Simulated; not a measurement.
# InSb: energy over two strains

How does the energy of InSb (Fm-3m, No. 225; 2 atoms in the cell) change over two coordinates at once? A grid of runs gives the map.

Program: an electronic-structure code. Level of theory: DFT PBEsol, scalar-relativistic, plane waves, PAW. These are calculated values, not measurements.

1 further run of the same task is left out (set aside as unsound or not needed).

### 1 The starting structure

The structure is cubic, space group Fm-3m (No. 225). Conventional cell: a = 6.037 Å, b = 6.037 Å, c = 6.037 Å, α = 90.00°, β = 90.00°, γ = 90.00°. Around In (site symmetry m-3m) lie 6 Sb at 3.02 Å. Sb (site symmetry m-3m) is surrounded by 6 In at 3.02 Å.

As a file:

```cif
data_structure
_symmetry_space_group_name_H-M 'Fm-3m'
_symmetry_Int_Tables_number 225
_cell_length_a 6.0372
_cell_length_b 6.0372
_cell_length_c 6.0372
_cell_angle_alpha 90.000
_cell_angle_beta 90.000
_cell_angle_gamma 90.000
_cell_volume 220.04
loop_
_atom_site_label
_atom_site_type_symbol
_atom_site_symmetry_multiplicity
_atom_site_Wyckoff_symbol
_atom_site_fract_x
_atom_site_fract_y
_atom_site_fract_z
_atom_site_occupancy
In1 In 4 a 0.00000 0.00000 0.00000 1
Sb1 Sb 4 b 0.50000 0.00000 0.00000 1
```

It goes back to an entry of the Materials Project, which need not be the stable form.

This cell was relaxed beforehand with the same method: volume 27.51 Å³/atom, gap on the mesh none (metal).

### 2 Plan of the scan

The energy is mapped over two homogeneous strains (x along [1 0 0], y along [0 1 0], z along [0 0 1] of the conventional cell).

- strain +e along x and -e along y: 7 values from −11.0 to 11.0 %
- strain +e along z and -e/2 along x and y: 7 values from −15 to 15 %

Nothing else is relaxed (symmetry fixes all fractional coordinates). Energies count from the relaxed crystal. Points are written as (first, second).

Below, 7 of the grid's runs; all are launched alike.

### 3 Grid point (−7.3 %, −15 %)

Input file input.yaml:

```yaml
crystal:
  lattice:
    - [0.0, 3.4662670872, 2.5658164453]
    - [3.0237392156, 0.0, 2.5658164453]
    - [3.0237392156, 3.4662670872, 0.0]
  atoms:
    - { symbol: In, position: [0.0, 0.0, 0.0] }
    - { symbol: Sb, position: [0.5, 0.5, 0.5] }
basis:
  ecutwfc: 420
kpoints:
  mp_grid: { grid: [14, 14, 14] }
hamiltonian:
  xc: pbesol
  pseudopotentials: { kind: paw, paw: { folder: soft_1 } }
scf:
  occupations: { method: gaussian, width: 0.15 }
output:
  forces: true
  stress: true
  eigenvalues: true
```

Launch:

```console
> dft run input.yaml --threads 1 --pin off --max-ram 2048MiB --backend cpu --events-out ev --progress --plain --runs-dir out
```

What it wrote:

```text
Warning: <dir> the record states the generating functional pbe (its physics header spells it `PBE`), which answers neither for hamiltonian.xc's functional nor for the pbesol family's — results may be inconsistent (PPs are generated against a specific XC)
Warning: <dir> the record states the generating functional pbe (its physics header spells it `PBE`), which answers neither for hamiltonian.xc's functional nor for the pbesol family's — results may be inconsistent (PPs are generated against a specific XC)
Warning: RAYON_NUM_THREADS=1 ignored (pool sized by the plan → 1); use --threads N
Engine: dft, aarch64-unknown-linux-gnu
Pseudopotentials: kind: paw
Pseudopotential: In, paw, valence charge 13, recommended cutoff 420 eV (normal), <dir>
Pseudopotential: Sb, paw, valence charge 15, recommended cutoff 420 eV (normal), <dir>
Functional definition: PBEsol
  exchange = pbesol_x
  correlation = pbesol_c
Crystal: 2 atoms, lattice volume = 53.785 Å³
Basis set: ecut = 420 eV, 1057 PW (Γ), exchange–correlation on 60×54×64 points (8 copies of the dense FFT grid, shifted against one another)
Bands: 18, of which v1, the nominal top of the filled ones, is band 14 counted from 1 (13 counted from 0)
Symmetry: 8 space group operations
Space group: Fmmm (ITA 69), of the structure as read, at distance tolerance 3.8e-5 Å
k-points: 428 of 2744
Non-local potential: In, projectors of the file, l = 0: 2, l = 1: 2, l = 2: 2, l = 3: 1
Non-local potential: Sb, projectors of the file, l = 0: 2, l = 1: 2, l = 2: 2, l = 3: 1
PAW form: soft (Blöchl's): semilocal exchange-correlation on the pseudo side does not see the compensation charge
PAW frozen core: In, regenerated for the run's functional, and the local potential with it (the file was generated under x = pbe(κ = 0.804, μ = 0.2195149727645171), c = pbe(β = 0.06672455060314922))
PAW frozen core: Sb, regenerated for the run's functional, and the local potential with it (the file was generated under x = pbe(κ = 0.804, μ = 0.2195149727645171), c = pbe(β = 0.06672455060314922))
PAW one-centre angular grid: In, 590 points (default); XC on 64 Gauss nodes
PAW one-centre angular grid: Sb, 590 points (default); XC on 64 Gauss nodes
Initial density: superposition of atomic densities (chi_scale 0.1, normalization cell, long waves kept (reshape's long-wave potential 0.00 eV rms))
Initial wavefunctions: pseudopotential atomic-orbital guess
Functional: x = pbesol(κ = 0.804, μ = 0.12345679012345678), c = pbesol(β = 0.046)
SCF iter   1: F=—  HF=-11932.699168 eV  |F-HF|=—  |Δ(HF+E_count)|=         —  Δρ=1.92e-2  dr2=1.54e-1  ethr=3.10e-3  ⟨swp⟩=6.0  Hψ=40809  notcnv=0
preconditioner: auto → Kerker (q_TF=auto, 2.447 Å⁻¹)  [metal: Δε(μ)=0.001 eV  Ē_g=14.385 eV  σ=0.150 eV  W_gap=0.01  n_scr=12 (ndim 8)  ℏωp=21.5 eV  f_vac=0.000  D(μ)=1.08/eV (n_scr^D=10)]
SCF iter   2: F=—  HF=-11932.673926 eV  |F-HF|=—  |Δ(HF+E_count)|=   2.52e-2  Δρ=1.21e-2  dr2=6.02e-2  ethr=5.49e-4  ⟨swp⟩=2.3  Hψ=15829  notcnv=0
SCF iter   3: F=—  HF=-11932.666196 eV  |F-HF|=—  |Δ(HF+E_count)|=   7.73e-3  Δρ=2.21e-3  dr2=2.96e-3  ethr=2.15e-4  ⟨swp⟩=2.1  Hψ=13729  notcnv=0
SCF iter   4: F=—  HF=-11932.665793 eV  |F-HF|=—  |Δ(HF+E_count)|=   4.03e-4  Δρ=5.50e-4  dr2=2.43e-4  ethr=1.06e-5  ⟨swp⟩=2.3  Hψ=13697  notcnv=0
SCF iter   5: F=—  HF=-11932.665810 eV  |F-HF|=—  |Δ(HF+E_count)|=   1.70e-5  Δρ=1.17e-4  dr2=1.30e-5  ethr=8.69e-7  ⟨swp⟩=2.0  Hψ=8686  notcnv=0
SCF iter   6: F=—  HF=-11932.665810 eV  |F-HF|=—  |Δ(HF+E_count)|=   2.41e-7  Δρ=4.11e-5  dr2=1.51e-6  ethr=4.65e-8  ⟨swp⟩=2.2  Hψ=9942  notcnv=0
SCF iter   7: F=—  HF=-11932.665809 eV  |F-HF|=—  |Δ(HF+E_count)|=   2.32e-7  Δρ=1.42e-5  dr2=1.26e-7  ethr=5.40e-9  ⟨swp⟩=2.6  Hψ=13906  notcnv=0
SCF iter   8: F=-11932.665809 eV  HF=-11932.665809 eV  |F-HF|=5.78e-10  |Δ(HF+E_count)|=   2.71e-8  Δρ=3.03e-6  dr2=5.31e-9  ethr=3.57e-10  ⟨swp⟩=6.4  Hψ=34317  notcnv=0
SCF 1 converged in 8 iterations: F = -11932.665809 eV  dr2 = 5.31e-9
SCF converged after 8 iterations
Free energy (F): -11932.665809 eV
Harris-Foulkes:  -11932.665809 eV  (|F-HF|=5.78e-10)
Internal energy: -11932.653783 eV  (E = F + TS)
E sigma→0 (E₀):  -11932.659796 eV
Entropy (-TS):   -0.012027 eV (-6.013 meV/atom)
Fermi energy:    10.391484 eV
--- Per-component energies (eV) ---
  E_band       = -181.420466
  E_kinetic    = 385.926209
  E_local      = -2677.224146  (includes V_loc(G=0)·N_el)
  E_nonlocal   = 721.111308
  E_hartree    = 1103.500495
  E_xc         = -241.864894
  E_vxc        = -182.946992  (∫ρ·V_xc dr)
  E_paw        = -8606.006509  (= ΣΔE_a)
  E_vpaw       = -635.286867  (= ΣTr[D̂ρ^β])
  E_aug_tail   = 0.000269  (compensation charges beyond the density's cutoff)
  E_ewald      = -2618.664274
  E_core_change = 0.567759  (= ΣΔE_core)
  E_smearing   = -0.012027  (= −TS)
  E_closure    = -0.000000  (closes the sum)
  Σ components = -11932.665809   (vs F -11932.665809, Δ=0.00e0)
--- Forces (eV/Å), atoms counted from 1 ---
  atom   1  In    -0.00000000     0.00000000    -0.00000000
  atom   2  Sb     0.00000000    -0.00000000     0.00000000
  max |Σ_I F_I| component: 6.63e-29 eV/Å
--- Stress (GPa, compression-positive) ---
        1.018429       0.000000       0.000000
        0.000000      -5.194167      -0.000000
        0.000000      -0.000000      36.902893
  P = ⅓ Tr σ = 10.9091 GPa (109.091 kbar)
--- Band table (eV; the first three rows and the last of 428) ---
  k-point 0: bands = ["-18.4315", "-18.3454", "-18.3086", "-18.2469", "-18.2323", "-4.6295", "-4.3923", "-4.3464", "-4.2759", "-4.2089", "-1.1949", "8.6737", "10.7042", "10.9444", "10.9959", "14.0542", "16.0339", "16.1707"]
  k-point 1: bands = ["-18.4306", "-18.3448", "-18.3084", "-18.2466", "-18.2324", "-4.6296", "-4.3909", "-4.3470", "-4.2762", "-4.2094", "-1.1429", "8.3107", "10.3265", "10.8299", "11.7249", "13.7884", "15.6268", "16.4396"]
  k-point 2: bands = ["-18.4280", "-18.3431", "-18.3080", "-18.2459", "-18.2325", "-4.6307", "-4.3877", "-4.3489", "-4.2758", "-4.2106", "-0.9866", "7.4196", "10.2215", "10.6573", "12.5160", "13.2290", "14.9838", "16.7147"]
  k-point 427: bands = ["-18.4366", "-18.3241", "-18.3047", "-18.2375", "-18.2374", "-4.8222", "-4.3169", "-4.2759", "-4.2511", "-4.2180", "2.5997", "5.4842", "6.5124", "6.5633", "8.0671", "12.9587", "17.0190", "19.8375"]
```

It took 37 s on 1 thread of Arm Neoverse N1, shared host; peak memory 0.57 GiB.

Energy on the map's scale: 480 meV/atom.

### 4 Grid point (−7.3 %, 15 %)

input.yaml, as its differences from that of step 3:

```diff
@@ -2,5 +2,5 @@
   lattice:
-    - [0.0, 3.4662670872, 2.5658164453]
-    - [3.0237392156, 0.0, 2.5658164453]
-    - [3.0237392156, 3.4662670872, 0.0]
+    - [0.0, 3.0134759498, 3.4713987201]
+    - [2.5709480782, 0.0, 3.4713987201]
+    - [2.5709480782, 3.0134759498, 0.0]
   atoms:
```

Launch:

```console
> dft run input.yaml --threads 1 --pin off --max-ram 2048MiB --backend cpu --events-out ev --progress --plain --runs-dir out
```

What it wrote:

```text
Warning: <dir> the record states the generating functional pbe (its physics header spells it `PBE`), which answers neither for hamiltonian.xc's functional nor for the pbesol family's — results may be inconsistent (PPs are generated against a specific XC)
Warning: <dir> the record states the generating functional pbe (its physics header spells it `PBE`), which answers neither for hamiltonian.xc's functional nor for the pbesol family's — results may be inconsistent (PPs are generated against a specific XC)
Warning: RAYON_NUM_THREADS=1 ignored (pool sized by the plan → 1); use --threads N
Engine: dft, aarch64-unknown-linux-gnu
Pseudopotentials: kind: paw
Pseudopotential: In, paw, valence charge 13, recommended cutoff 420 eV (normal), <dir>
Pseudopotential: Sb, paw, valence charge 15, recommended cutoff 420 eV (normal), <dir>
Functional definition: PBEsol
  exchange = pbesol_x
  correlation = pbesol_c
Crystal: 2 atoms, lattice volume = 53.789 Å³
Basis set: ecut = 420 eV, 1065 PW (Γ), exchange–correlation on 64×60×54 points (8 copies of the dense FFT grid, shifted against one another)
Bands: 18, of which v1, the nominal top of the filled ones, is band 14 counted from 1 (13 counted from 0)
Symmetry: 8 space group operations
Space group: Fmmm (ITA 69), of the structure as read, at distance tolerance 3.8e-5 Å
k-points: 428 of 2744
Non-local potential: In, projectors of the file, l = 0: 2, l = 1: 2, l = 2: 2, l = 3: 1
Non-local potential: Sb, projectors of the file, l = 0: 2, l = 1: 2, l = 2: 2, l = 3: 1
PAW form: soft (Blöchl's): semilocal exchange-correlation on the pseudo side does not see the compensation charge
PAW frozen core: In, regenerated for the run's functional, and the local potential with it (the file was generated under x = pbe(κ = 0.804, μ = 0.2195149727645171), c = pbe(β = 0.06672455060314922))
PAW frozen core: Sb, regenerated for the run's functional, and the local potential with it (the file was generated under x = pbe(κ = 0.804, μ = 0.2195149727645171), c = pbe(β = 0.06672455060314922))
PAW one-centre angular grid: In, 590 points (default); XC on 64 Gauss nodes
PAW one-centre angular grid: Sb, 590 points (default); XC on 64 Gauss nodes
Initial density: superposition of atomic densities (chi_scale 0.1, normalization cell, long waves kept (reshape's long-wave potential 0.00 eV rms))
Initial wavefunctions: pseudopotential atomic-orbital guess
Functional: x = pbesol(κ = 0.804, μ = 0.12345679012345678), c = pbesol(β = 0.046)
SCF iter   1: F=—  HF=-11932.719834 eV  |F-HF|=—  |Δ(HF+E_count)|=         —  Δρ=1.92e-2  dr2=1.54e-1  ethr=3.10e-3  ⟨swp⟩=6.0  Hψ=40748  notcnv=0
preconditioner: auto → Kerker (q_TF=auto, 2.447 Å⁻¹)  [metal: Δε(μ)=0.003 eV  Ē_g=14.384 eV  σ=0.150 eV  W_gap=0.01  n_scr=14 (ndim 8)  ℏωp=21.5 eV  f_vac=0.000  D(μ)=1.06/eV (n_scr^D=10)]
SCF iter   2: F=—  HF=-11932.694522 eV  |F-HF|=—  |Δ(HF+E_count)|=   2.53e-2  Δρ=1.21e-2  dr2=6.02e-2  ethr=5.49e-4  ⟨swp⟩=2.3  Hψ=15772  notcnv=0
SCF iter   3: F=—  HF=-11932.686815 eV  |F-HF|=—  |Δ(HF+E_count)|=   7.71e-3  Δρ=2.21e-3  dr2=2.99e-3  ethr=2.15e-4  ⟨swp⟩=2.1  Hψ=13726  notcnv=0
SCF iter   4: F=—  HF=-11932.686407 eV  |F-HF|=—  |Δ(HF+E_count)|=   4.09e-4  Δρ=5.50e-4  dr2=2.46e-4  ethr=1.07e-5  ⟨swp⟩=2.3  Hψ=13572  notcnv=0
SCF iter   5: F=—  HF=-11932.686422 eV  |F-HF|=—  |Δ(HF+E_count)|=   1.54e-5  Δρ=1.17e-4  dr2=1.30e-5  ethr=8.78e-7  ⟨swp⟩=2.0  Hψ=8745  notcnv=0
SCF iter   6: F=—  HF=-11932.686424 eV  |F-HF|=—  |Δ(HF+E_count)|=   2.31e-6  Δρ=4.00e-5  dr2=1.44e-6  ethr=4.65e-8  ⟨swp⟩=2.1  Hψ=9768  notcnv=0
SCF iter   7: F=—  HF=-11932.686424 eV  |F-HF|=—  |Δ(HF+E_count)|=   2.09e-7  Δρ=1.41e-5  dr2=1.20e-7  ethr=5.15e-9  ⟨swp⟩=2.4  Hψ=13471  notcnv=0
SCF iter   8: F=-11932.686424 eV  HF=-11932.686424 eV  |F-HF|=6.60e-10  |Δ(HF+E_count)|=   2.98e-8  Δρ=3.09e-6  dr2=5.49e-9  ethr=3.57e-10  ⟨swp⟩=6.3  Hψ=34250  notcnv=0
SCF 1 converged in 8 iterations: F = -11932.686424 eV  dr2 = 5.49e-9
SCF converged after 8 iterations
Free energy (F): -11932.686424 eV
Harris-Foulkes:  -11932.686424 eV  (|F-HF|=6.60e-10)
Internal energy: -11932.674575 eV  (E = F + TS)
E sigma→0 (E₀):  -11932.680499 eV
Entropy (-TS):   -0.011849 eV (-5.925 meV/atom)
Fermi energy:    10.389229 eV
--- Per-component energies (eV) ---
  E_band       = -181.370802
  E_kinetic    = 385.892642
  E_local      = -2676.887890  (includes V_loc(G=0)·N_el)
  E_nonlocal   = 721.095604
  E_hartree    = 1103.372364
  E_xc         = -241.853897
  E_vxc        = -182.933947  (∫ρ·V_xc dr)
  E_paw        = -8606.002460  (= ΣΔE_a)
  E_vpaw       = -635.281032  (= ΣTr[D̂ρ^β])
  E_aug_tail   = 0.000272  (compensation charges beyond the density's cutoff)
  E_ewald      = -2618.858968
  E_core_change = 0.567759  (= ΣΔE_core)
  E_smearing   = -0.011849  (= −TS)
  E_closure    = -0.000000  (closes the sum)
  Σ components = -11932.686424   (vs F -11932.686424, Δ=0.00e0)
--- Forces (eV/Å), atoms counted from 1 ---
  atom   1  In     0.00000000     0.00000000     0.00000000
  atom   2  Sb     0.00000000     0.00000000     0.00000000
  max |Σ_I F_I| component: 9.86e-32 eV/Å
--- Stress (GPa, compression-positive) ---
       36.212997       0.000000       0.000000
        0.000000       1.299995       0.000000
        0.000000       0.000000      -5.218213
  P = ⅓ Tr σ = 10.7649 GPa (107.649 kbar)
--- Band table (eV; the first three rows and the last of 428) ---
  k-point 0: bands = ["-18.4281", "-18.3448", "-18.3067", "-18.2475", "-18.2328", "-4.6186", "-4.3886", "-4.3406", "-4.2751", "-4.2070", "-1.1986", "8.6962", "10.6672", "10.9307", "10.9889", "14.0520", "16.1289", "16.1527"]
  k-point 1: bands = ["-18.4272", "-18.3442", "-18.3065", "-18.2472", "-18.2328", "-4.6186", "-4.3871", "-4.3411", "-4.2755", "-4.2075", "-1.1465", "8.3302", "10.2983", "10.8144", "11.7146", "13.7864", "15.7025", "16.4372"]
  k-point 2: bands = ["-18.4248", "-18.3425", "-18.3061", "-18.2465", "-18.2330", "-4.6198", "-4.3838", "-4.3430", "-4.2752", "-4.2087", "-0.9898", "7.4319", "10.2005", "10.6424", "12.5067", "13.2272", "15.0636", "16.7047"]
  k-point 427: bands = ["-18.4283", "-18.3458", "-18.3008", "-18.2462", "-18.2312", "-4.6849", "-4.3995", "-4.2985", "-4.2813", "-4.1928", "0.2813", "5.5551", "7.7113", "9.1387", "9.6284", "14.3458", "17.1144", "19.3233"]
```

It took 38 s on 1 thread of Arm Neoverse N1, shared host; peak memory 0.57 GiB.

That is 470 meV/atom from the zero.

### 5 Point (−7.3 %, −5 %)

input.yaml, as its differences from that of step 4:

```diff
@@ -2,5 +2,5 @@
   lattice:
-    - [0.0, 3.0134759498, 3.4713987201]
-    - [2.5709480782, 0.0, 3.4713987201]
-    - [2.5709480782, 3.0134759498, 0.0]
+    - [0.0, 3.3153367081, 2.8676772036]
+    - [2.8728088365, 0.0, 2.8676772036]
+    - [2.8728088365, 3.3153367081, 0.0]
   atoms:
```

Launch:

```console
> dft run input.yaml --threads 1 --pin off --max-ram 2048MiB --backend cpu --events-out ev --progress --plain --runs-dir out
```

What it wrote:

```text
[... 34 lines left out ...]
SCF 1 converged in 7 iterations: F = -11933.429419 eV  dr2 = 8.35e-8
SCF converged after 7 iterations
Free energy (F): -11933.429419 eV
Harris-Foulkes:  -11933.429419 eV  (|F-HF|=1.34e-8)
Internal energy: -11933.416352 eV  (E = F + TS)
E sigma→0 (E₀):  -11933.422885 eV
Entropy (-TS):   -0.013067 eV (-6.533 meV/atom)
Fermi energy:    10.170780 eV
--- Per-component energies (eV) ---
  E_band       = -183.275590
  E_kinetic    = 382.897542
  E_local      = -2614.408172  (includes V_loc(G=0)·N_el)
  E_nonlocal   = 720.312516
  E_hartree    = 1071.935959
  E_xc         = -240.777267
  E_vxc        = -181.554349  (∫ρ·V_xc dr)
  E_paw        = -8605.491340  (= ΣΔE_a)
  E_vpaw       = -634.390618  (= ΣTr[D̂ρ^β])
  E_aug_tail   = 0.000272  (compensation charges beyond the density's cutoff)
  E_ewald      = -2648.453620
  E_core_change = 0.567759  (= ΣΔE_core)
  E_smearing   = -0.013067  (= −TS)
  E_closure    = -0.000000  (closes the sum)
  Σ components = -11933.429419   (vs F -11933.429419, Δ=0.00e0)
--- Forces (eV/Å), atoms counted from 1 ---
  atom   1  In     0.00000000     0.00000000    -0.00000000
  atom   2  Sb     0.00000000     0.00000000    -0.00000000
  max |Σ_I F_I| component: 3.43e-29 eV/Å
--- Stress (GPa, compression-positive) ---
        6.441109       0.000000      -0.000000
        0.000000      -4.912883      -0.000000
       -0.000000      -0.000000       6.735402
  P = ⅓ Tr σ = 2.7545 GPa (27.545 kbar)
--- Band table (eV; the first three rows and the last of 428) ---
  k-point 0: bands = ["-18.5099", "-18.4879", "-18.4560", "-18.4499", "-18.4493", "-4.3521", "-4.3456", "-4.3349", "-4.2742", "-4.2730", "-1.2369", "9.6163", "9.6383", "10.2056", "10.8659", "14.1513", "15.9068", "16.8370"]
  k-point 1: bands = ["-18.5097", "-18.4875", "-18.4558", "-18.4499", "-18.4492", "-4.3517", "-4.3491", "-4.3329", "-4.2744", "-4.2725", "-1.1806", "8.7771", "9.6672", "10.5439", "11.2219", "13.8856", "15.9454", "16.6097"]
  k-point 2: bands = ["-18.5093", "-18.4864", "-18.4552", "-18.4497", "-18.4490", "-4.3618", "-4.3503", "-4.3254", "-4.2757", "-4.2701", "-1.0127", "7.6231", "9.7857", "10.4920", "11.9465", "13.3253", "15.9511", "16.4326"]
  k-point 427: bands = ["-18.5138", "-18.4722", "-18.4525", "-18.4504", "-18.4467", "-4.5792", "-4.3029", "-4.2769", "-4.2471", "-4.2377", "2.0107", "5.3385", "6.4558", "6.8878", "8.4932", "13.1714", "16.5333", "20.0038"]
```

Run time: 35 s. Hardware: 1 thread of Arm Neoverse N1, shared host; peak memory 0.57 GiB.

That is 99 meV/atom from the zero.

### 6 The run at (−7.3 %, 5 %)

input.yaml, as its differences from that of step 5:

```diff
@@ -2,5 +2,5 @@
   lattice:
-    - [0.0, 3.3153367081, 2.8676772036]
-    - [2.8728088365, 0.0, 2.8676772036]
-    - [2.8728088365, 3.3153367081, 0.0]
+    - [0.0, 3.1644063289, 3.1695379618]
+    - [2.7218784573, 0.0, 3.1695379618]
+    - [2.7218784573, 3.1644063289, 0.0]
   atoms:
```

Launch:

```console
> dft run input.yaml --threads 1 --pin off --max-ram 2048MiB --backend cpu --events-out ev --progress --plain --runs-dir out
```

What it wrote:

```text
[... 35 lines left out ...]
SCF 1 converged in 8 iterations: F = -11933.304758 eV  dr2 = 2.03e-9
SCF converged after 8 iterations
Free energy (F): -11933.304758 eV
Harris-Foulkes:  -11933.304758 eV  (|F-HF|=5.84e-10)
Internal energy: -11933.289060 eV  (E = F + TS)
E sigma→0 (E₀):  -11933.296909 eV
Entropy (-TS):   -0.015699 eV (-7.849 meV/atom)
Fermi energy:    10.160722 eV
--- Per-component energies (eV) ---
  E_band       = -183.535951
  E_kinetic    = 383.100297
  E_local      = -2616.375309  (includes V_loc(G=0)·N_el)
  E_nonlocal   = 720.396442
  E_hartree    = 1072.679211
  E_xc         = -240.854708
  E_vxc        = -181.645685  (∫ρ·V_xc dr)
  E_paw        = -8605.483529  (= ΣΔE_a)
  E_vpaw       = -634.369535  (= ΣTr[D̂ρ^β])
  E_aug_tail   = 0.000269  (compensation charges beyond the density's cutoff)
  E_ewald      = -2647.319491
  E_core_change = 0.567759  (= ΣΔE_core)
  E_smearing   = -0.015699  (= −TS)
  E_closure    = -0.000000  (closes the sum)
  Σ components = -11933.304758   (vs F -11933.304758, Δ=0.00e0)
--- Forces (eV/Å), atoms counted from 1 ---
  atom   1  In     0.00000000    -0.00000000     0.00000000
  atom   2  Sb     0.00000000     0.00000000     0.00000000
  max |Σ_I F_I| component: 1.89e-29 eV/Å
--- Stress (GPa, compression-positive) ---
       17.348191      -0.000000      -0.000000
       -0.000000      -3.189479      -0.000000
       -0.000000      -0.000000      -3.253712
  P = ⅓ Tr σ = 3.6350 GPa (36.350 kbar)
--- Band table (eV; the first three rows and the last of 428) ---
  k-point 0: bands = ["-18.5319", "-18.4810", "-18.4807", "-18.4490", "-18.4371", "-4.4647", "-4.3427", "-4.3422", "-4.3013", "-4.2573", "-1.2124", "8.9775", "10.2478", "10.6580", "10.6696", "14.9440", "14.9793", "16.2680"]
  k-point 1: bands = ["-18.5315", "-18.4807", "-18.4804", "-18.4489", "-18.4370", "-4.4666", "-4.3420", "-4.3413", "-4.3015", "-4.2573", "-1.1571", "8.5010", "10.0247", "10.6243", "11.2811", "14.6367", "14.6706", "16.2473"]
  k-point 2: bands = ["-18.5306", "-18.4800", "-18.4797", "-18.4485", "-18.4370", "-4.4722", "-4.3405", "-4.3398", "-4.3009", "-4.2572", "-0.9921", "7.5047", "10.0145", "10.5226", "12.0096", "14.0193", "14.0557", "16.2779"]
  k-point 427: bands = ["-18.5325", "-18.4828", "-18.4705", "-18.4474", "-18.4347", "-4.5830", "-4.3617", "-4.3050", "-4.2736", "-4.2362", "1.0845", "5.3825", "7.2714", "7.5372", "9.0078", "13.6400", "16.5949", "19.9615"]
```

Wall time 37 s (1 thread of Arm Neoverse N1, shared host); peak memory 0.57 GiB.

On the map this point reads 161 meV/atom.

[end of part 1 of 2]
